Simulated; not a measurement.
Program: an electronic-structure code.

input.yaml

```yaml
crystal:
  lattice:
    - [-4.1564, -4.1564, 0.0]
    - [4.1564, -4.1564, 0.0]
    - [0.0, 0.0, 5.3204]
  atoms:
    - { symbol: Si, position: [0.496268, 0.51043623, 0.00876056] }
    - { symbol: Si, position: [-0.00469564, 0.50136669, 0.24999528] }
    - { symbol: O, position: [0.19108998, 0.51150013, 0.00023959] }
    - { symbol: O, position: [0.00437378, 0.19774219, 0.24999541] }
    - { symbol: O, position: [0.79722452, 0.49411622, -0.00262495] }
    - { symbol: O, position: [-0.0094455, 0.80623726, 0.24999541] }
    - { symbol: Si, position: [0.49626822, 0.5104364, 0.49123068] }
    - { symbol: Si, position: [-0.00875623, 0.51186044, 0.74999536] }
    - { symbol: O, position: [0.19109009, 0.51150017, 0.49975092] }
    - { symbol: O, position: [0.01728314, 0.20197778, 0.7499955] }
    - { symbol: O, position: [0.79722458, 0.49411631, 0.50261574] }
    - { symbol: O, position: [-0.00840744, 0.8104802, 0.74999538] }
    - { symbol: Si, position: [2.357e-05, 0.00205783, 0.00195358] }
    - { symbol: Si, position: [0.49952176, 0.00884192, 0.24999544] }
    - { symbol: O, position: [0.69472115, 0.01153965, -0.00294236] }
    - { symbol: O, position: [0.5047881, 0.70374803, 0.24999549] }
    - { symbol: O, position: [0.30613728, -0.00523474, -0.00102855] }
    - { symbol: O, position: [0.49051873, 0.31121838, 0.24999566] }
    - { symbol: Si, position: [2.337e-05, 0.00205791, 0.49803725] }
    - { symbol: Si, position: [0.5050775, -0.01907959, 0.7499955] }
    - { symbol: O, position: [0.69472114, 0.01153961, 0.50293327] }
    - { symbol: O, position: [0.50347734, 0.68995887, 0.7499956] }
    - { symbol: O, position: [0.30613726, -0.00523467, 0.50101947] }
    - { symbol: O, position: [0.46615546, 0.30205525, 0.74999548] }
    - { symbol: H, position: [0.29432941, 0.27515066, 0.74999489] }
total_charge: 1
basis:
  ecutwfc: 420.0
kpoints:
  mp_grid: { grid: [2, 2, 3] }
hamiltonian:
  xc: pbe
  pseudopotentials: { kind: paw, paw: { folder: soft_1 } }
scf:
  occupations: { method: fermi_dirac, width: 0.02 }
  lower_state_search: "off"
  max_iter: 58
neb:
  images: 3
  f_tol: 0.05
  initial_path: idpp
  max_iterations: 8
  final_atoms:
    - { symbol: Si, position_ang: [0.49983047, 0.49808553, 0.00217587] }
    - { symbol: Si, position_ang: [0.0004389, 0.49108909, 0.25017041] }
    - { symbol: O, position_ang: [0.19377422, 0.50513346, -0.00087978] }
    - { symbol: O, position_ang: [0.00934325, 0.18877105, 0.2501624] }
    - { symbol: O, position_ang: [0.80517981, 0.48860074, -0.00274611] }
    - { symbol: O, position_ang: [-0.00479899, 0.79624252, 0.25017516] }
    - { symbol: Si, position_ang: [0.49982576, 0.49807733, 0.49817101] }
    - { symbol: Si, position_ang: [-0.00513146, 0.5190355, 0.75017163] }
    - { symbol: O, position_ang: [0.19377555, 0.50513394, 0.50121552] }
    - { symbol: O, position_ang: [0.03350532, 0.19799321, 0.75016115] }
    - { symbol: O, position_ang: [0.80517979, 0.48859237, 0.50309327] }
    - { symbol: O, position_ang: [-0.00347848, 0.81000928, 0.75016611] }
    - { symbol: Si, position_ang: [0.00362152, -0.01046847, 0.00895098] }
    - { symbol: Si, position_ang: [0.5044891, -0.00124217, 0.25016814] }
    - { symbol: O, position_ang: [0.70263352, 0.00585902, -0.00243657] }
    - { symbol: O, position_ang: [0.50917007, 0.69392244, 0.25017441] }
    - { symbol: O, position_ang: [0.30878305, -0.01125187, 0.00041109] }
    - { symbol: O, position_ang: [0.49554495, 0.30235872, 0.25017131] }
    - { symbol: Si, position_ang: [0.00361768, -0.01045898, 0.49138198] }
    - { symbol: Si, position_ang: [0.50862117, -0.01175063, 0.75016389] }
    - { symbol: O, position_ang: [0.70263369, 0.00586605, 0.50277008] }
    - { symbol: O, position_ang: [0.50820159, 0.68961421, 0.75016777] }
    - { symbol: O, position_ang: [0.30878454, -0.01124739, 0.49993874] }
    - { symbol: O, position_ang: [0.48271762, 0.29810003, 0.75017038] }
    - { symbol: H, position_ang: [0.20536157, 0.22472604, 0.75014732] }
  order_check: true
```

Command:

```bash
$ dft run input.yaml --threads 2 --pin off --max-ram 5120MiB --backend cpu --events-out ev --progress --plain --runs-dir out
```

Q: What does the program answer?

A: The program refused the input.

```
Error: 25 input errors — fix all and re-run
  1. invalid value for `neb.final_atoms`: atom 0 takes position alone, and under basis.gaussian position_ang alone
  2. invalid value for `neb.final_atoms`: atom 1 takes position alone, and under basis.gaussian position_ang alone
  3. invalid value for `neb.final_atoms`: atom 2 takes position alone, and under basis.gaussian position_ang alone
  4. invalid value for `neb.final_atoms`: atom 3 takes position alone, and under basis.gaussian position_ang alone
  5. invalid value for `neb.final_atoms`: atom 4 takes position alone, and under basis.gaussian position_ang alone
  6. invalid value for `neb.final_atoms`: atom 5 takes position alone, and under basis.gaussian position_ang alone
  7. invalid value for `neb.final_atoms`: atom 6 takes position alone, and under basis.gaussian position_ang alone
[...]
 23. invalid value for `neb.final_atoms`: atom 22 takes position alone, and under basis.gaussian position_ang alone
 24. invalid value for `neb.final_atoms`: atom 23 takes position alone, and under basis.gaussian position_ang alone
 25. invalid value for `neb.final_atoms`: atom 24 takes position alone, and under basis.gaussian position_ang alone
```

Timing: the PBE path search behind this (25 atoms in its input) lasted 0.03 s of wall time on 2 threads of Arm Neoverse V2. The host was shared with other jobs. The program was a development build.
